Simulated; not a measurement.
# The first electron to leave Co⁵⁺

Co⁵⁺ stands in [Ar] 3d4. From which sub-shell is an electron easiest to take? Each removal is a run of its own. The parent's configuration is the lowest that an earlier search found at this level.

The numbers are computed with a radial shooting solver on a logarithmic mesh, Libxc functionals (scalar-relativistic Kohn-Sham, PBE, spin-polarised, spherical densities, finite nucleus; open shells are filled with parallel spins first), except any that are marked as measured or tabulated.

5 further runs of the same task are left out: 5 set aside as unsound or not needed.

## Step 1: What is computed

* element: cobalt (Z = 27)
* charge: +5
* electrons: 22
* configuration: [Ar] 3d4
* nuclear rms radius: 3.7875 fm

The outer shells:

Co⁵⁺
```
[Ar] core
3d [↑ ][↑ ][↑ ][↑ ][  ]
```

In the logs a row gives level, spin channel, occupation and eigenvalue; Etot, Ekin, Encl (electron-nucleus), Eh (Hartree) and Exc are energies, all in hartree; err is the last residual, it the number of iterations.

## Step 2: The parent, Co⁵⁺

From an earlier run at this level the parent has E = -1386.203187 hartree and these outer levels (eV):

| level | occupation | energy (eV) |
| --- | --- | --- |
| 2p up | 3 | -860.88 |
| 2p down | 3 | -858.76 |
| 3s up | 1 | -188.95 |
| 3s down | 1 | -183.20 |
| 3p up | 3 | -151.32 |
| 3p down | 3 | -145.67 |
| 3d up | 4 | -91.304 |
| 3d down | 0 | -85.693 |

## Step 3: Remove 3d: [Ar] 3d3

The run's settings:

```text
Z 27
configuration [Ar] 3d3
relativity scalar-relativistic
functional pbe,pbe
spin polarised
nucleus finite rms 3.7875 fm
c 137.035999084
```

Output:

```text
1s      1   1.0000        -283.36571819
2s      1   1.0000         -37.50822074
2p      1   3.0000         -32.74914433
3s      1   1.0000          -7.88474132
3p      1   3.0000          -6.49068970
3d      1   3.0000          -4.27258856
1s      2   1.0000        -283.36599746
2s      2   1.0000         -37.42190302
2p      2   3.0000         -32.68396508
3s      2   1.0000          -7.71382816
3p      2   3.0000          -6.32240529
3d      2   0.0000          -4.10209107
Etot -1382.3951039452859
Ekin 1400.6114537100375
Encl -3221.3107370968487
Eh 494.1926629247157
Exc -55.8884834831904
err 1.3487272277937265e-09
it 17
```

E − E(parent) = 103.62 eV.

## Step 4: Remove 3p: [Ne] 3s2 3p5 3d4

Settings, as their differences from step 3:

```diff
@@ -1,3 +1,3 @@
 Z 27
-configuration [Ar] 3d3
+configuration [Ne] 3s2 3p5 3d4
 relativity scalar-relativistic
```

Output:

```text
1s      1   1.0000        -283.52602263
2s      1   1.0000         -37.53580876
2p      1   3.0000         -32.79210755
3s      1   1.0000          -7.94090025
3p      1   3.0000          -6.54706727
3d      1   4.0000          -4.32019046
1s      2   1.0000        -283.50558589
2s      2   1.0000         -37.40733793
2p      2   3.0000         -32.68334409
3s      2   1.0000          -7.63770619
3p      2   2.0000          -6.24978896
3d      2   0.0000          -4.03100449
Etot -1380.405488682798
Ekin 1398.5984070092454
Encl -3216.67111896971
Eh 493.6671076991213
Exc -55.9998844214548
err 1.757548186170021e-09
it 17
```

E − E(parent) = 157.76 eV.

## Step 5: Remove 3s: [Ne] 3s1 3p6 3d4

The run's settings:

```text
Z 27
configuration [Ne] 3s1 3p6 3d4
relativity scalar-relativistic
functional pbe,pbe
spin polarised
nucleus finite rms 3.7875 fm
c 137.035999084
```

Output:

```text
1s      1   1.0000        -283.52770829
2s      1   1.0000         -37.54990852
2p      1   3.0000         -32.79865769
3s      1   1.0000          -7.95359059
3p      1   3.0000          -6.55833476
3d      1   4.0000          -4.33218534
1s      2   1.0000        -283.50393109
2s      2   1.0000         -37.41550582
2p      2   3.0000         -32.69154942
3s      2   0.0000          -7.64466234
3p      2   3.0000          -6.25773706
3d      2   0.0000          -4.04090107
Etot -1379.0179872060987
Ekin 1397.1250674372393
Encl -3213.665201481493
Eh 493.47156812266604
Exc -55.94942128451092
err 6.616272061399661e-10
it 18
```

E − E(parent) = 195.52 eV.

## Step 6: Remove 2p: [He] 2s2 2p5 3s2 3p6 3d4

The run's settings:

```text
Z 27
configuration [He] 2s2 2p5 3s2 3p6 3d4
relativity scalar-relativistic
functional pbe,pbe
spin polarised
nucleus finite rms 3.7875 fm
c 137.035999084
```

Output:

```text
1s      1   1.0000        -286.21071361
2s      1   1.0000         -39.03224359
2p      1   3.0000         -34.51662655
3s      1   1.0000          -8.12342161
3p      1   3.0000          -6.73774892
3d      1   4.0000          -4.49562741
1s      2   1.0000        -286.06301083
2s      2   1.0000         -38.65286015
2p      2   2.0000         -34.12555280
3s      2   1.0000          -7.87663041
3p      2   3.0000          -6.49052170
3d      2   0.0000          -4.23920089
Etot -1353.380219933425
Ekin 1371.4136745519984
Encl -3144.5766957982787
Eh 474.07010366579595
Exc -54.28730235294046
err 1.8495063798778632e-09
it 17
```

E − E(parent) = 893.16 eV.

## Step 7: Ion rearranged (move 3d to 4s after a removal): [Ar] 3d2 4s1

The run's settings:

```text
Z 27
configuration [Ar] 3d2 4s1
relativity scalar-relativistic
functional pbe,pbe
spin polarised
nucleus finite rms 3.7875 fm
c 137.035999084
```

Output:

```text
1s      1   1.0000        -283.87491551
2s      1   1.0000         -38.06639343
2p      1   3.0000         -33.30706570
3s      1   1.0000          -8.27101286
3p      1   3.0000          -6.86931976
3d      1   2.0000          -4.65206718
4s      1   1.0000          -2.92795071
1s      2   1.0000        -283.87003619
2s      2   1.0000         -37.99914635
2p      2   3.0000         -33.25520554
3s      2   1.0000          -8.13767381
3p      2   3.0000          -6.73649741
3d      2   0.0000          -4.51390486
4s      2   0.0000          -2.81439466
Etot -1380.7828670388244
Ekin 1399.0721337705413
Encl -3208.8416127175014
Eh 484.2195504645076
Exc -55.232938556371934
err 2.9141421406674633e-09
it 17
```

E − E(parent) = 147.49 eV.

## Step 8: Ion rearranged (move 3d to 4p after a removal): [Ar] 3d2 4p1

Settings, as their differences from step 7:

```diff
@@ -1,3 +1,3 @@
 Z 27
-configuration [Ar] 3d2 4s1
+configuration [Ar] 3d2 4p1
 relativity scalar-relativistic
```

Output:

```text
1s      1   1.0000        -283.90332542
2s      1   1.0000         -38.09687471
2p      1   3.0000         -33.33749658
3s      1   1.0000          -8.30190982
3p      1   3.0000          -6.89987444
3d      1   2.0000          -4.68207549
4p      1   1.0000          -2.53500255
1s      2   1.0000        -283.89915442
2s      2   1.0000         -38.03068708
2p      2   3.0000         -33.28515160
3s      2   1.0000          -8.17018064
3p      2   3.0000          -6.76858048
3d      2   0.0000          -4.54571372
4p      2   0.0000          -2.42131472
Etot -1380.373205572085
Ekin 1398.6450058748737
Encl -3207.403442512047
Eh 483.5785961788008
Exc -55.19336511371229
err 4.200402682211561e-09
it 17
```

E − E(parent) = 158.64 eV.

## Step 9: Summary of results

| case | final configuration | Δ-SCF (eV) | −ε of the level emptied (eV) |
| --- | --- | --- | --- |
| remove 3d | [Ar] 3d3 | 103.62 | 91.304 |
| ion rearranged (move 3d to 4s after a removal) | [Ar] 3d2 4s1 | 147.49 | - |
| remove 3p | [Ne] 3s2 3p5 3d4 | 157.76 | 145.67 |
| ion rearranged (move 3d to 4p after a removal) | [Ar] 3d2 4p1 | 158.64 | - |
| remove 3s | [Ne] 3s1 3p6 3d4 | 195.52 | 183.20 |
| remove 2p | [He] 2s2 2p5 3s2 3p6 3d4 | 893.16 | 858.76 |

In words: The 3d electron leaves first, at 103.62 eV; the next cheapest, 3p, costs 157.76 eV. 3d is also the highest occupied level of the parent. NIST lists 102.0 eV (semi-empirical), between the same two configurations. Open shells are spherical and high-spin; term and fine-structure splittings are not resolved.

Time and hardware: 7 timed runs behind this needed 0.12 to 0.13 s of wall time each (median 0.12 s), on one thread (processor not recorded).
